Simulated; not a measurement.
# NiO2: convergence and cost

This session on NiO2 sets out to see how the k mesh of HSE06 moves the results.

Program: the unnamed code. Level of theory: DFT r2SCAN, scalar-relativistic, plane waves, PAW for the base; runs at other levels say so in their headings and inputs. These are calculated values, not measurements.

## Step 1: Starting point

It takes space group C2/m (No. 12, monoclinic). Conventional cell: a = 4.875 Å, b = 2.814 Å, c = 4.802 Å, α = 90.00°, β = 109.55°, γ = 90.00°. Ni (site symmetry 2/m) is surrounded by 6 O at 1.92 to 1.95 Å. Around O (site symmetry m) lie 3 Ni at 1.92 to 1.95 Å.

Cell or atoms stand a little off a more symmetric structure (R-3m at a tolerance of 0.3 Å), so results at this geometry aren't those of that ideal crystal.

As a file:

```cif
data_structure
_symmetry_space_group_name_H-M 'P 1'
_symmetry_Int_Tables_number 1
_cell_length_a 2.8146
_cell_length_b 2.8146
_cell_length_c 4.8023
_cell_angle_alpha 106.851
_cell_angle_beta 106.851
_cell_angle_gamma 59.987
_cell_volume 31.04
loop_
_atom_site_label
_atom_site_type_symbol
_atom_site_fract_x
_atom_site_fract_y
_atom_site_fract_z
_atom_site_occupancy
Ni1 Ni 0.00000 0.00000 0.00000 1
O1 O 0.73800 0.73800 0.23100 1
O2 O 0.26200 0.26200 0.76900 1
```

Source of the structure: the Crystallography Open Database. It is taken as it stands there.

## Step 2: The base run, which the others are set against

input.yaml

```yaml
crystal:
  lattice:
    - [2.4377, -1.40705, 0.0]
    - [2.4377, 1.40705, 0.0]
    - [-1.60732, 0.0, 4.52531]
  atoms:
    - { symbol: Ni, position: [0.0, 0.0, 0.0] }
    - { symbol: O, position: [0.738, 0.738, 0.231] }
    - { symbol: O, position: [0.262, 0.262, 0.769] }
basis:
  ecutwfc: 500
kpoints:
  mp_grid: { grid: [12, 12, 6] }
hamiltonian:
  xc: r2scan
scf:
  occupations: { method: gaussian, width: 0.02 }
output:
  forces: true
  stress: true
  eigenvalues: true
  populations: true
```


## Step 3: K mesh of HSE06: 2×2×1

Edit input.yaml of step 2 so:

```diff
@@ -10,7 +10,7 @@
 basis:
-  ecutwfc: 500
+  ecutwfc: 420
 kpoints:
-  mp_grid: { grid: [12, 12, 6] }
+  mp_grid: { grid: [2, 2, 1] }
 hamiltonian:
-  xc: r2scan
+  xc: hse06
 scf:
@@ -21,2 +21 @@
   eigenvalues: true
-  populations: true
```

On the command line:

```bash
dft run input.yaml --threads 1 --pin off --max-ram 2560MiB --backend cpu --events-out ev --progress --plain --runs-dir out
```

The program printed:

```text
Warning: output.stress: scf.convergence.dr2_threshold = 1e-7 eV (the SCF's general default) is looser than the 3e-10 eV advised for a printed stress (1e-10 eV for each atom of the cell: 3). What an SCF threshold leaves in a stress goes as its square root, and in the free energy as the threshold itself, and one threshold admits the most on a small cell: of the crystals measured, under no hybrid functional and no lock of the moments, on runs that ended without the residual-converged pass, on stresses that held no estimate of that error, the worst erred by over 100 MPa in a component at 1e-7 eV an atom and by under 5 at 1e-10. Set scf.convergence.dr2_threshold to 3e-10 eV or tighter. The threshold is an SCF's pass mark: one that does not reach it within its budget of iterations ends unconverged, or closes short of it on a stop that the run arms, and scf.convergence.dr2_threshold's page says what that costs each kind of run
Warning: output.stress: scf.exx.energy_threshold = 1e-6 eV is looser than the 3e-8 eV advised for a stress under a hybrid functional (1e-8 eV for each atom of the cell: 3). Every SCF of the exchange loop can meet its threshold on dr2 while the loop round them stops early: no threshold on dr2 bounds what that leaves in the stress. Set scf.exx.energy_threshold to 3e-8 eV or tighter. The threshold is the loop's pass mark: a loop that does not reach it within its budget of cycles ends unconverged, and scf.exx.energy_threshold's page has the law
Warning: RAYON_NUM_THREADS=1 ignored (pool sized by the plan → 1); use --threads N
exact exchange: scf.exx.singularity resolves to wigner_seitz, which cuts the screened interaction at the faces of the exchange supercell's Wigner-Seitz cell, so that each pair interacts once, at the shortest of its separations (the periodic images that this leaves out come, for a point-like exchange hole, to about 0.883 eV on a filled level). The cut falls within the interaction's reach, and what an exchange supercell this small leaves in the energy, the band gaps and, where it is computed, the pressure is not bounded here. The exchange supercell (the smallest cell that an SCF of this deck is solved on times the 2×2×1 mesh of the exchange sum) has its nearest image at L = 4.80 Å, 1.00 times the interaction's range 1/ω = 4.81 Å. A denser mesh of the exchange sum (kpoints.mp_grid; where a k-mesh is refused, the cell repeated along its short axes), shrinks what is left. The k-mesh (kpoints.mp_grid) can leave an error of its own, as it does under a semilocal functional: two runs of this structure under PBE, one on that k-mesh and one on a denser one or on the cell repeated (per cell), show about how large it is in the energy; in a metal the hybrid's can be larger than they show. Converge the k-mesh under the hybrid itself. See scf.exx.q_mesh
Engine: dft, x86_64-unknown-linux-gnu
Pseudopotentials: kind: paw
Pseudopotential: Ni, paw, valence charge 18, recommended cutoff 420 eV (normal), Ni.paw
Pseudopotential: O, paw, valence charge 6, recommended cutoff 420 eV (normal), O.paw
Functional definition: HSE06
  parameter a = 0.25
  parameter omega = 0.11/bohr
  exchange = pbe_x - a*pbe_x_sr(omega) + a*exact_x_sr(omega)
  correlation = pbe_c
Crystal: 3 atoms, lattice volume = 31.043 Å³
Basis set: ecut = 420 eV, 613 PW (Γ), exchange–correlation on 40×40×72 points (8 copies of the dense FFT grid, shifted against one another)
Bands: 19, of which v1, the nominal top of the filled ones, is band 15 counted from 1 (14 counted from 0)
Symmetry: 4 space group operations
Space group: C2/m (ITA 12), of the structure as read, at distance tolerance 3.1e-5 Å
k-points: 3 of 4
Non-local potential: Ni, projectors of the file, l = 0: 3, l = 1: 2, l = 2: 3, l = 3: 1
Non-local potential: O, projectors of the file, l = 0: 2, l = 1: 2, l = 2: 1
PAW form: soft (Blöchl's): semilocal exchange-correlation on the pseudo side does not see the compensation charge
PAW frozen core: Ni, regenerated for the run's functional, and the local potential with it (the file was generated under x = pbe(κ = 0.804, μ = 0.2195149727645171), c = pbe(β = 0.06672455060314922))
PAW frozen core: O, regenerated for the run's functional, and the local potential with it (the file was generated under x = pbe(κ = 0.804, μ = 0.2195149727645171), c = pbe(β = 0.06672455060314922))
PAW one-centre angular grid: Ni, 590 points (default); XC on 96 Gauss nodes
PAW one-centre angular grid: O, 110 points (default); XC on 96 Gauss nodes
Initial density: superposition of atomic densities (neutral atoms: chi_scale 0, normalization atom), corrected by the library's trained network
Initial wavefunctions: pseudopotential atomic-orbital guess
Functional: x = pbe(κ = 0.804, μ = 0.2195149727645171), c = pbe(β = 0.06672455060314922), warm-up for x = pbe(κ = 0.804, μ = 0.2195149727645171) + 0.25 (exact − pbe) at short range (hse, ω = 0.20786987370883472 Å⁻¹), c = pbe(β = 0.06672455060314922); HSE06 as pw.x's `hse` composes it (authors' and Libxc's form: `xc: wpbeh`)
SCF iter   1: F=—  HF=-6971.811314 eV  |F-HF|=—  |Δ(HF+E_count)|=         —  Δρ=1.34e-2  dr2=1.76e-2  ethr=1.77e-3  ⟨swp⟩=7.7  Hψ=236  notcnv=0
preconditioner: auto → none  [insulator: Δε(μ)=1.788 eV  Ē_g=12.030 eV  σ=0.020 eV  W_gap=1.00  n_scr=8 (ndim 8)  ℏωp=31.3 eV  f_vac=0.140  D(μ)=0.00/eV (n_scr^D=0)]
SCF iter   2: F=—  HF=-6971.818643 eV  |F-HF|=—  |Δ(HF+E_count)|=   7.33e-3  Δρ=2.01e-2  dr2=1.00e-1  ethr=5.87e-5  ⟨swp⟩=4.7  Hψ=155  notcnv=0
SCF iter   3: F=—  HF=-6971.813784 eV  |F-HF|=—  |Δ(HF+E_count)|=   4.86e-3  Δρ=1.57e-2  dr2=5.77e-2  ethr=5.87e-5  ⟨swp⟩=4.0  Hψ=165  notcnv=0
SCF iter   4: F=—  HF=-6971.809390 eV  |F-HF|=—  |Δ(HF+E_count)|=   4.39e-3  Δρ=7.43e-3  dr2=1.27e-2  ethr=5.87e-5  ⟨swp⟩=2.0  Hψ=114  notcnv=0
iter 5 solved again at ethr=2.48e-6 eV; its pass at ethr=4.24e-5 eV (dr2=7.45e-4 eV) is discarded
SCF iter   5: F=—  HF=-6971.808411 eV  |F-HF|=—  |Δ(HF+E_count)|=   9.79e-4  Δρ=1.69e-3  dr2=6.70e-4  ethr=2.48e-6  ⟨swp⟩=3.0  Hψ=230  notcnv=0
eigensolver tolerance schedule: the retry pair's looser diagonalisation over-reported the residual by 0.11 of it (diagonalisation noise at 0.12 of the residual, at the tolerance the schedule requests for it); recorded, not acted on — ethr = c·dr2/N_el stays at c = 1.0e-1
SCF iter   6: F=-6971.808347 eV  HF=-6971.808347 eV  |F-HF|=2.10e-7  |Δ(HF+E_count)|=   6.32e-5  Δρ=1.08e-4  dr2=1.25e-6  ethr=2.23e-6  ⟨swp⟩=2.3  Hψ=110  notcnv=0
SCF 1 stopped early in 6 iterations: F = -6971.808347 eV  dr2 = 1.25e-6
Initial density: handed on by an earlier stage of this run
Initial wavefunctions: those handed on with the density
Functional: x = pbe(κ = 0.804, μ = 0.2195149727645171) + 0.25 (exact − pbe) at short range (hse, ω = 0.20786987370883472 Å⁻¹), c = pbe(β = 0.06672455060314922); HSE06 as pw.x's `hse` composes it (authors' and Libxc's form: `xc: wpbeh`)
Exchange kernel: α = 0.2500, screened, ω = 0.2079 Å⁻¹, Wigner–Seitz truncation, v(0) = 473.2939 eV·Å³, q-mesh 2×2×1, nearest image of the exchange supercell L = 4.80 Å, pair-density grid 15×15×24, without the augmentation charges, whose exchange is taken in its separable form by FFT convolution over the k-point mesh (sized by the pseudopotential files, 18×18×32 at the most), smooth part of the exact exchange by density-matrix convolution
Frozen-core exchange: fock
SCF iter   1: F=—  HF=-6968.810311 eV  |F-HF|=—  |Δ(HF+E_count)|=         —  Δρ=3.02e-2  dr2=2.12e-1  ethr=4.16e-8  ⟨swp⟩=8.0  Hψ=326  notcnv=0
preconditioner: auto → none  [insulator: Δε(μ)=3.195 eV  Ē_g=14.446 eV  σ=0.020 eV  W_gap=1.00  n_scr=8 (ndim 8)  ℏωp=31.3 eV  f_vac=0.147  D(μ)=0.00/eV (n_scr^D=0)]
SCF iter   2: F=—  HF=-6968.976029 eV  |F-HF|=—  |Δ(HF+E_count)|=   1.66e-1  Δρ=8.08e-2  dr2=1.59e0  ethr=4.16e-8  ⟨swp⟩=6.0  Hψ=287  notcnv=0  recentre
SCF iter   3: F=—  HF=-6968.781670 eV  |F-HF|=—  |Δ(HF+E_count)|=   1.94e-1  Δρ=1.19e-2  dr2=4.56e-2  ethr=4.16e-8  ⟨swp⟩=6.0  Hψ=283  notcnv=0
SCF iter   4: F=—  HF=-6968.856825 eV  |F-HF|=—  |Δ(HF+E_count)|=   7.52e-2  Δρ=1.71e-2  dr2=7.79e-2  ethr=4.16e-8  ⟨swp⟩=6.0  Hψ=255  notcnv=0
SCF iter   5: F=—  HF=-6968.851269 eV  |F-HF|=—  |Δ(HF+E_count)|=   5.56e-3  Δρ=9.59e-3  dr2=2.29e-2  ethr=4.16e-8  ⟨swp⟩=5.0  Hψ=244  notcnv=0
SCF iter   6: F=—  HF=-6968.849930 eV  |F-HF|=—  |Δ(HF+E_count)|=   1.34e-3  Δρ=1.21e-3  dr2=1.36e-3  ethr=4.16e-8  ⟨swp⟩=5.0  Hψ=234  notcnv=0
SCF iter   7: F=—  HF=-6968.850472 eV  |F-HF|=—  |Δ(HF+E_count)|=   5.42e-4  Δρ=5.61e-4  dr2=2.15e-4  ethr=4.16e-8  ⟨swp⟩=5.0  Hψ=222  notcnv=0
SCF iter   8: F=—  HF=-6968.850667 eV  |F-HF|=—  |Δ(HF+E_count)|=   1.95e-4  Δρ=1.82e-4  dr2=6.77e-5  ethr=4.16e-8  ⟨swp⟩=3.3  Hψ=139  notcnv=0
SCF iter   9: F=-6968.850728 eV  HF=-6968.850731 eV  |F-HF|=2.66e-6  |Δ(HF+E_count)|=   6.35e-5  Δρ=9.08e-5  dr2=2.59e-6  ethr=2.13e-8  ⟨swp⟩=4.0  Hψ=162  notcnv=0
SCF 2 stopped early in 9 iterations: F = -6968.850728 eV  dr2 = 2.59e-6
  Residual-converged pass: ⟨swp⟩=4.0  Hψ=153  notcnv=0  max |occ|·‖R‖ = 5.6e-6 eV (tolerance 6.7e-6 eV)  dr2=2.57e-6  dr2_onsite=3.16e-7  max |Δocc| = 0.0e0
hybrid outer 1: dexx = +1.001e-1 eV, tail = 2.97e-4 eV
Exchange kernel: α = 0.2500, screened, ω = 0.2079 Å⁻¹, Wigner–Seitz truncation, v(0) = 473.2939 eV·Å³, q-mesh 2×2×1, nearest image of the exchange supercell L = 4.80 Å, pair-density grid 15×15×24, without the augmentation charges, whose exchange is taken in its separable form by FFT convolution over the k-point mesh (sized by the pseudopotential files, 18×18×32 at the most), smooth part of the exact exchange by density-matrix convolution
Frozen-core exchange: fock
SCF iter   1: F=—  HF=-6968.849648 eV  |F-HF|=—  |Δ(HF+E_count)|=         —  Δρ=8.29e-5  dr2=1.96e-6  ethr=4.94e-6  ⟨swp⟩=3.0  Hψ=122  notcnv=0
preconditioner: auto → none  [insulator: Δε(μ)=3.042 eV  Ē_g=14.565 eV  σ=0.020 eV  W_gap=1.00  n_scr=8 (ndim 8)  ℏωp=31.3 eV  f_vac=0.150  D(μ)=0.00/eV (n_scr^D=0)]
SCF iter   2: F=—  HF=-6968.849657 eV  |F-HF|=—  |Δ(HF+E_count)|=   8.79e-6  Δρ=1.90e-4  dr2=9.77e-6  ethr=5.36e-9  ⟨swp⟩=4.7  Hψ=186  notcnv=0
SCF iter   3: F=—  HF=-6968.849656 eV  |F-HF|=—  |Δ(HF+E_count)|=   5.11e-7  Δρ=6.27e-5  dr2=4.77e-7  ethr=5.36e-9  ⟨swp⟩=4.0  Hψ=134  notcnv=0
SCF iter   4: F=—  HF=-6968.849656 eV  |F-HF|=—  |Δ(HF+E_count)|=   8.62e-8  Δρ=2.91e-5  dr2=1.36e-7  ethr=1.55e-9  ⟨swp⟩=3.0  Hψ=111  notcnv=0
SCF iter   5: F=—  HF=-6968.849656 eV  |F-HF|=—  |Δ(HF+E_count)|=   2.09e-8  Δρ=7.54e-6  dr2=3.99e-9  ethr=4.32e-10  ⟨swp⟩=2.0  Hψ=104  notcnv=0
SCF iter   6: F=-6968.849656 eV  HF=-6968.849656 eV  |F-HF|=4.87e-10  |Δ(HF+E_count)|=   1.22e-9  Δρ=2.79e-6  dr2=7.59e-10  ethr=1.19e-11  ⟨swp⟩=4.0  Hψ=154  notcnv=0
SCF 3 converged in 6 iterations: F = -6968.849656 eV  dr2 = 7.59e-10
  Residual-converged pass: ⟨swp⟩=3.0  Hψ=130  notcnv=0  max |occ|·‖R‖ = 7.9e-7 eV (tolerance 9.3e-7 eV)  dr2=7.51e-10  dr2_onsite=6.77e-10  max |Δocc| = 0.0e0
hybrid outer 2: dexx = +3.717e-6 eV, tail = 2.34e-7 eV, Δε = 9.90e-3 eV (about 3.55e-4 eV left of the loop's levels), ΔF = 4.09e-2 eV/Å (tail 6.83e-3)
Exchange kernel: α = 0.2500, screened, ω = 0.2079 Å⁻¹, Wigner–Seitz truncation, v(0) = 473.2939 eV·Å³, q-mesh 2×2×1, nearest image of the exchange supercell L = 4.80 Å, pair-density grid 15×15×24, without the augmentation charges, whose exchange is taken in its separable form by FFT convolution over the k-point mesh (sized by the pseudopotential files, 18×18×32 at the most), smooth part of the exact exchange by density-matrix convolution
Frozen-core exchange: fock
SCF iter   1: F=—  HF=-6968.849655 eV  |F-HF|=—  |Δ(HF+E_count)|=         —  Δρ=1.33e-5  dr2=5.13e-8  ethr=3.90e-9  ⟨swp⟩=2.3  Hψ=115  notcnv=0
preconditioner: auto → none  [insulator: Δε(μ)=3.041 eV  Ē_g=14.565 eV  σ=0.020 eV  W_gap=1.00  n_scr=8 (ndim 8)  ℏωp=31.3 eV  f_vac=0.150  D(μ)=0.00/eV (n_scr^D=0)]
SCF iter   2: F=—  HF=-6968.849655 eV  |F-HF|=—  |Δ(HF+E_count)|=   2.47e-8  Δρ=2.57e-5  dr2=1.67e-7  ethr=1.48e-10  ⟨swp⟩=4.0  Hψ=141  notcnv=0
SCF iter   3: F=—  HF=-6968.849655 eV  |F-HF|=—  |Δ(HF+E_count)|=   1.85e-8  Δρ=5.16e-6  dr2=5.89e-9  ethr=1.48e-10  ⟨swp⟩=3.0  Hψ=114  notcnv=0
SCF iter   4: F=-6968.849655 eV  HF=-6968.849655 eV  |F-HF|=1.36e-11  |Δ(HF+E_count)|=  6.72e-10  Δρ=5.13e-7  dr2=2.18e-11  ethr=1.77e-11  ⟨swp⟩=3.0  Hψ=108  notcnv=0
SCF 4 converged in 4 iterations: F = -6968.849655 eV  dr2 = 2.18e-11
  Residual-converged pass: ⟨swp⟩=3.0  Hψ=144  notcnv=0  max |occ|·‖R‖ = 9.1e-7 eV (tolerance 1.0e-6 eV)  dr2=2.11e-11  dr2_onsite=1.77e-11  max |Δocc| = 0.0e0
hybrid outer 3: dexx = +1.070e-8 eV, tail = 1.55e-10 eV, Δε = 3.80e-4 eV (about 1.90e-5 eV left of the loop's levels), ΔF = 5.65e-5 eV/Å (tail 1.30e-4)
hybrid SCF converged: 3 outer / 19 inner (+6 warm-up), last move |dexx| = 1.07e-8 eV, tail = 1.55e-10 eV
Stability not checked: this state was not tested for a lower state beside it, because the functional holds exact exchange (a hybrid, or Hartree-Fock), whose exchange loop this test does not read (fock_operator; see scf.lower_state_search)
Free energy (F): -6968.849655 eV
Frozen-core exchange: fock
Harris-Foulkes:  -6968.849655 eV  (|F-HF|=1.36e-11)
Internal energy: -6968.849655 eV  (E = F + TS)
E sigma→0 (E₀):  -6968.849655 eV
Fermi energy:    7.460589 eV
--- Per-component energies (eV) ---
  E_band       = -583.694176
  E_kinetic    = 620.349323
  E_local      = -5696.191847  (includes V_loc(G=0)·N_el)
  E_nonlocal   = 720.409512
  E_hartree    = 2364.913344
  E_xc         = -184.553390
  E_vxc        = -234.163487  (∫ρ·V_xc dr)
  E_exx        = -132.325929  (= α·E_x^exact, valence–valence)
  E_paw        = -1845.618055  (= ΣΔE_a)
  E_vpaw       = -459.277471  (= ΣTr[D̂ρ^β])
  E_aug_tail   = 0.004973  (compensation charges beyond the density's cutoff)
  E_ewald      = -2815.567998
  E_core_change = -0.269589  (= ΣΔE_core)
  E_smearing   = -0.000000  (= −TS)
  E_closure    = 0.000000  (closes the sum)
  Σ components = -6968.849655   (vs F -6968.849655, Δ=9.09e-13)
--- Forces (eV/Å), atoms counted from 1 ---
  atom   1  Ni     0.00000000     0.00000000    -0.00000000
  atom   2  O      0.07239358     0.00000000    -3.57211028
  atom   3  O     -0.07239358    -0.00000000     3.57211028
  max |Σ_I F_I| component: 0.00e0 eV/Å
--- Stress (GPa, compression-positive) ---
      -23.551680      -0.000000       4.965991
       -0.000000     -24.106469       0.000000
        4.965991       0.000000     -27.814746
  P = ⅓ Tr σ = -25.1576 GPa (-251.576 kbar)
--- Band table (eV) ---
  k-point 0: bands = ["-103.7707", "-62.5263", "-62.5095", "-62.3149", "-14.4252", "-12.3197", "-0.3366", "1.0243", "1.0272", "2.7958", "2.8792", "4.3806", "5.5520", "5.6296", "5.9403", "9.4565", "9.6458", "15.4487", "18.9797"]
  k-point 1: bands = ["-103.7640", "-62.5593", "-62.5208", "-62.3098", "-12.5946", "-12.5310", "-0.4306", "1.5079", "1.6196", "1.9064", "3.0896", "3.3979", "4.0250", "4.1832", "4.1964", "8.9810", "9.3419", "20.4638", "21.2396"]
  k-point 2: bands = ["-103.7640", "-62.5422", "-62.5360", "-62.3095", "-12.5708", "-12.5379", "-0.7098", "1.4498", "1.5968", "1.9030", "3.0802", "3.6427", "3.9480", "3.9501", "4.5535", "9.3241", "9.6479", "19.3834", "20.0771"]
```

Wall time 2.5 s (1 thread of Intel Xeon 6975P-C (Granite Rapids), shared host); peak memory 0.4 GiB.

Read-out: -2322.9499 eV/atom at zero smearing, pressure -25.16 GPa, largest force 3.573 eV/Å and a gap of 3.04 eV on the mesh.

[end of part 1 of 3]
